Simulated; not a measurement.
# C₃H₇Al: reading failed and doubtful runs

3 inputs were typed for C₃H₇Al. Each is run as it stands; the log then has to tell whether the result can be used.

Method: the settings change from run to run; program: unnamed code, Gaussian basis.

**1. The geometry**

An earlier PBE0-D4 in a triple-zeta def2 set relaxation fixed the geometry.

SMILES `C=[C](C)[AlH2]`, 11 atoms, charge 0, spin multiplicity 1.

Atoms are counted from 1 here; the program's logs count them from 0.

Bond lengths: C1–C2 1.338 Å, C1–H5 1.087 Å, C1–H6 1.091 Å, C2–C3 1.501 Å, C2–Al4 1.947 Å, C3–H7 1.095 Å, C3–H8 1.095 Å, C3–H9 1.095 Å, Al4–H10 1.588 Å, Al4–H11 1.590 Å. Angles: C2–C1–H5 122.1°, C2–C1–H6 122.2°, H5–C1–H6 115.7°, C1–C2–C3 120.8°, C1–C2–Al4 114.8°, C3–C2–Al4 124.4°, C2–C3–H7 111.2°, C2–C3–H8 111.3°, C2–C3–H9 112.0°, H7–C3–H8 106.0°, H7–C3–H9 108.0°, H8–C3–H9 108.0°, C2–Al4–H10 117.3°, C2–Al4–H11 121.7°, H10–Al4–H11 121.0°.

**2. Attempt 1**

File in.yaml:

```yaml
crystal:
  periodic: [false, false, false]
  atoms:
    - {symbol: C, position_ang: [-0.560224, 2.735010, -0.093312]}
    - {symbol: C, position_ang: [-0.078415, 0.258456, 0.075818]}
    - {symbol: C, position_ang: [-0.697418, -1.181500, 2.439141]}
    - {symbol: Al, position_ang: [1.446750, -1.227064, -2.925879]}
    - {symbol: H, position_ang: [-0.129308, 3.817918, -1.785243]}
    - {symbol: H, position_ang: [-1.409824, 3.797621, 1.456541]}
    - {symbol: H, position_ang: [-2.019527, -2.724420, 2.052010]}
    - {symbol: H, position_ang: [0.991062, -2.066162, 3.242021]}
    - {symbol: H, position_ang: [-1.536331, 0.031619, 3.889911]}
    - {symbol: H, position_ang: [1.956402, 0.594248, -5.256296]}
    - {symbol: H, position_ang: [2.160418, -4.143442, -3.055975]}
basis:
  gaussian: {orbitals: cc-pVTZ}
hamiltonian: {xc: {name: r2SCAN50}}
```

Run with:

```sh
dft run in.yaml --threads 2 --pin off --events-out ev --progress --plain --max-ram 4352MiB
```

Log:

```text
Functional definition: r2SCAN50
  name "r2SCAN50"
  cite "Bursch, Neugebauer, Ehlert & Grimme, J. Chem. Phys. 156, 134105 (2022) doi:10.1063/5.0086040"
  cite "Furness, Kaplan, Ning, Perdew & Sun, J. Phys. Chem. Lett. 11, 8208 (2020) doi:10.1021/acs.jpclett.0c02405"
  cite "Furness, Kaplan, Ning, Perdew & Sun, J. Phys. Chem. Lett. 11, 9248 (2020) doi:10.1021/acs.jpclett.0c03077"
  parent r2scan
  parameter a = 0.5
  parameter k0 = 0.174
  parameter k1 = 0.065
  parameter a1 = 4.9479
  exchange = (1 - a)*r2scan_x(k0 = k0, k1 = k1, a1 = a1) + a*exact_x
  correlation = r2scan_c
1297 factors; their error is unknown
mean field evaluation 1: about -9763.3873 eV, gradient 3.9e1 eV
mean field evaluation 2: about -9539.4402 eV, gradient 2.2e2 eV
mean field evaluation 4: about -9694.9497 eV, gradient 1.2e2 eV
mean field evaluation 8: about -9775.9907 eV, gradient 3.5e-1 eV
mean field evaluation 16: about -9776.0293 eV, gradient 7.0e-3 eV
mean field evaluation 32: about -9775.1182 eV, gradient 9.4e0 eV
mean field -9776.02934761 eV, -359.2624520941 hartree, gradient 4.9e-6 eV, S^2 0.000000; 6 other end points of the search recorded, 0 dependent functions left out
reference -9776.02936084 eV, -359.2624525802 hartree; 19, 19 occupied and 203, 203 virtual orbitals, 1297 factors
Total energy: -9776.02936084 eV, -359.2624525802 hartree
```

Wall time 16 s (2 threads of Arm Neoverse V2, shared host); peak memory 0.58 GiB.

Diagnosis: The run converged, but a converged run isn't a right one. The coordinates are in bohr but typed as ångström. The shortest distance is 2.05 Å (C1–H5), against 1.09 Å in the relaxed molecule. Its energy is no property of the relaxed molecule. To mend it, take the coordinates from the file in ångström.

**3. Attempt 2**

File in.yaml:

```yaml
crystal:
  periodic: [false, false, false]
  atoms:
    - {symbol: C, position_ang: [-0.560224, 2.735010, -0.093312]}
    - {symbol: C, position_ang: [-0.078415, 0.258456, 0.075818]}
    - {symbol: C, position_ang: [-0.697418, -1.181500, 2.439141]}
    - {symbol: Al, position_ang: [1.446750, -1.227064, -2.925879]}
    - {symbol: H, position_ang: [-0.129308, 3.817918, -1.785243]}
    - {symbol: H, position_ang: [-1.409824, 3.797621, 1.456541]}
    - {symbol: H, position_ang: [-2.019527, -2.724420, 2.052010]}
    - {symbol: H, position_ang: [0.991062, -2.066162, 3.242021]}
    - {symbol: H, position_ang: [-1.536331, 0.031619, 3.889911]}
    - {symbol: H, position_ang: [1.956402, 0.594248, -5.256296]}
    - {symbol: H, position_ang: [2.160418, -4.143442, -3.055975]}
basis:
  gaussian: {orbitals: "6-31++G**", fitting: {mean_field: def2-universal-jkfit}}
hamiltonian: {xc: {name: PBE0-DH}}
```

The command is unchanged.

Log (excerpt; [...] marks lines left out):

```text
Functional definition: PBE0-DH
  name "PBE0-DH"
  cite "Brémond & Adamo, J. Chem. Phys. 135, 024106 (2011) doi:10.1063/1.3604569"
  cite "Perdew, Burke & Ernzerhof, Phys. Rev. Lett. 77, 3865 (1996) doi:10.1103/PhysRevLett.77.3865"
[...]
479 factors; integrals over basis functions are off by at most 4.5e-1 eV
[...]
mean field -9768.95860221 eV, -359.0026069933 hartree, gradient 2.2e-6 eV, S^2 0.000000; 6 other end points of the search recorded, 0 dependent functions left out; unrestricted orbitals would lower it
8 core orbitals not correlated: weight in the atoms' cores, before any rotation towards them, 1.000 or more for the frozen orbitals, at most 0.000 for the correlated occupied ones
reference -9768.95866311 eV, -359.0026092313 hartree; 11, 11 occupied and 103, 103 virtual orbitals, 479 factors
second order -26.26079604 eV of doubles, -0.00000000 eV of singles
Total energy: -9772.24126262 eV, -359.1232425381 hartree
```

Wall time 7 s (2 threads of Arm Neoverse V2, shared host).

Diagnosis: The run converged, but a converged run isn't a right one. The coordinates are in bohr but typed as ångström. The shortest distance is 2.05 Å (C1–H5), against 1.09 Å in the relaxed molecule. Its energy is no property of the relaxed molecule. Fix: take the coordinates from the file in ångström.

**4. Attempt 3**

File in.yaml:

```yaml
crystal:
  periodic: [false, false, false]
  atoms:
    - {symbol: C, position_ang: [-0.207520, 0.868383, -0.029627]}
    - {symbol: C, position_ang: [-0.029047, 0.095738, 0.024073]}
    - {symbol: C, position_ang: [-0.221435, -0.437656, 0.903516]}
    - {symbol: Al, position_ang: [0.459352, -0.389600, -1.083816]}
    - {symbol: H, position_ang: [-0.041056, 1.414248, -0.661297]}
    - {symbol: H, position_ang: [-0.522232, 1.406730, 0.539538]}
    - {symbol: H, position_ang: [-0.641212, -0.865020, 0.651526]}
    - {symbol: H, position_ang: [0.367113, -0.656019, 1.200922]}
    - {symbol: H, position_ang: [-0.487795, 0.010039, 1.235071]}
    - {symbol: H, position_ang: [0.621170, 0.188678, -1.668907]}
    - {symbol: H, position_ang: [0.800271, -1.534830, -0.970291]}
basis:
  gaussian: {orbitals: x2c-TZVPPall, point_charges: [{charge: 2.00, position_ang: [3.832, -0.541, -0.772]}]}
magnetization: {spin_polarized: true, initial_magnetization: 0}
hamiltonian: {xc: {name: rPW86-PBE}}
output: {forces: true}
```

Launched as before.

Log (excerpt; [...] marks lines left out):

```text
Functional definition: rPW86-PBE
  name "rPW86-PBE"
  cite "Murray, Lee & Langreth, J. Chem. Theory Comput. 5, 2754 (2009) doi:10.1021/ct900365q"
  cite "Perdew, Burke & Ernzerhof, Phys. Rev. Lett. 77, 3865 (1996) doi:10.1103/PhysRevLett.77.3865"
  parent pbe
[...]
1220 factors; their error is unknown
[...]
mean field -9763.54783563 eV, -358.8037649888 hartree, gradient 5.8e-5 eV, S^2 0.979761; 4 other end points of the search recorded, 0 dependent functions left out
[...]
reference -9763.54794569 eV, -358.8037690335 hartree; 19, 19 occupied and 214, 214 virtual orbitals, 1220 factors
Total energy: -9763.54794569 eV, -358.8037690335 hartree
Relativity: scalar
Atom 0 at    -0.207520     0.868383    -0.029627 Å, force   -30.319142   143.713390   -20.900974 eV/Å
Atom 1 at    -0.029047     0.095738     0.024073 Å, force    29.376629  -115.975169    12.804958 eV/Å
Atom 2 at    -0.221435    -0.437656     0.903516 Å, force    24.429699   -26.939637     0.311437 eV/Å
Atom 3 at     0.459352    -0.389600    -1.083816 Å, force     3.010261   -43.546719     2.393165 eV/Å
Atom 4 at    -0.041056     1.414248    -0.661297 Å, force     2.753179    12.575299   -12.362374 eV/Å
Atom 5 at    -0.522232     1.406730     0.539538 Å, force    -6.902253    11.862577    11.809370 eV/Å
Atom 6 at    -0.641212    -0.865020     0.651526 Å, force   -39.944682   -43.453913   -18.462448 eV/Å
Atom 7 at     0.367113    -0.656019     1.200922 Å, force    38.544587   -16.843203    20.539410 eV/Å
Atom 8 at    -0.487795     0.010039     1.235071 Å, force   -32.854973    50.814886    43.777171 eV/Å
Atom 9 at     0.621170     0.188678    -1.668907 Å, force    12.477284    39.406620   -41.643887 eV/Å
Atom 10 at     0.800271    -1.534830    -0.970291 Å, force     4.677684   -11.905071     1.613497 eV/Å
Dipole moment:    -3.039745     0.576274     0.660933 e Å
```

Run time: 42 s. Hardware: 2 threads of Arm Neoverse V2, shared host; peak memory 0.81 GiB.

What is wrong: It ended without an error, which proves nothing about the input. The geometry is squeezed well below its size. The shortest distance is 0.62 Å (C3–H9), against 1.09 Å in the relaxed molecule. Its energy is no property of the relaxed molecule. To mend it, use the relaxed coordinates, and remove the point charge.

**5. How the tries ended**

| attempt | level | ended | cause | time |
| --- | --- | --- | --- | --- |
| 1 | r2SCAN50/cc-pVTZ | converged | the coordinates are in bohr but typed as ångström | 16 s |
| 2 | PBE0-DH/6-31++G** | converged | the coordinates are in bohr but typed as ångström | 7 s |
| 3 | rPW86-PBE/x2c-TZVPPall | converged | the geometry is squeezed well below its size | 42 s |

In words: 3 converged. The dangerous case is the input that converges on a wrong geometry, charge, spin, basis or grid: often only a look at the input shows it.
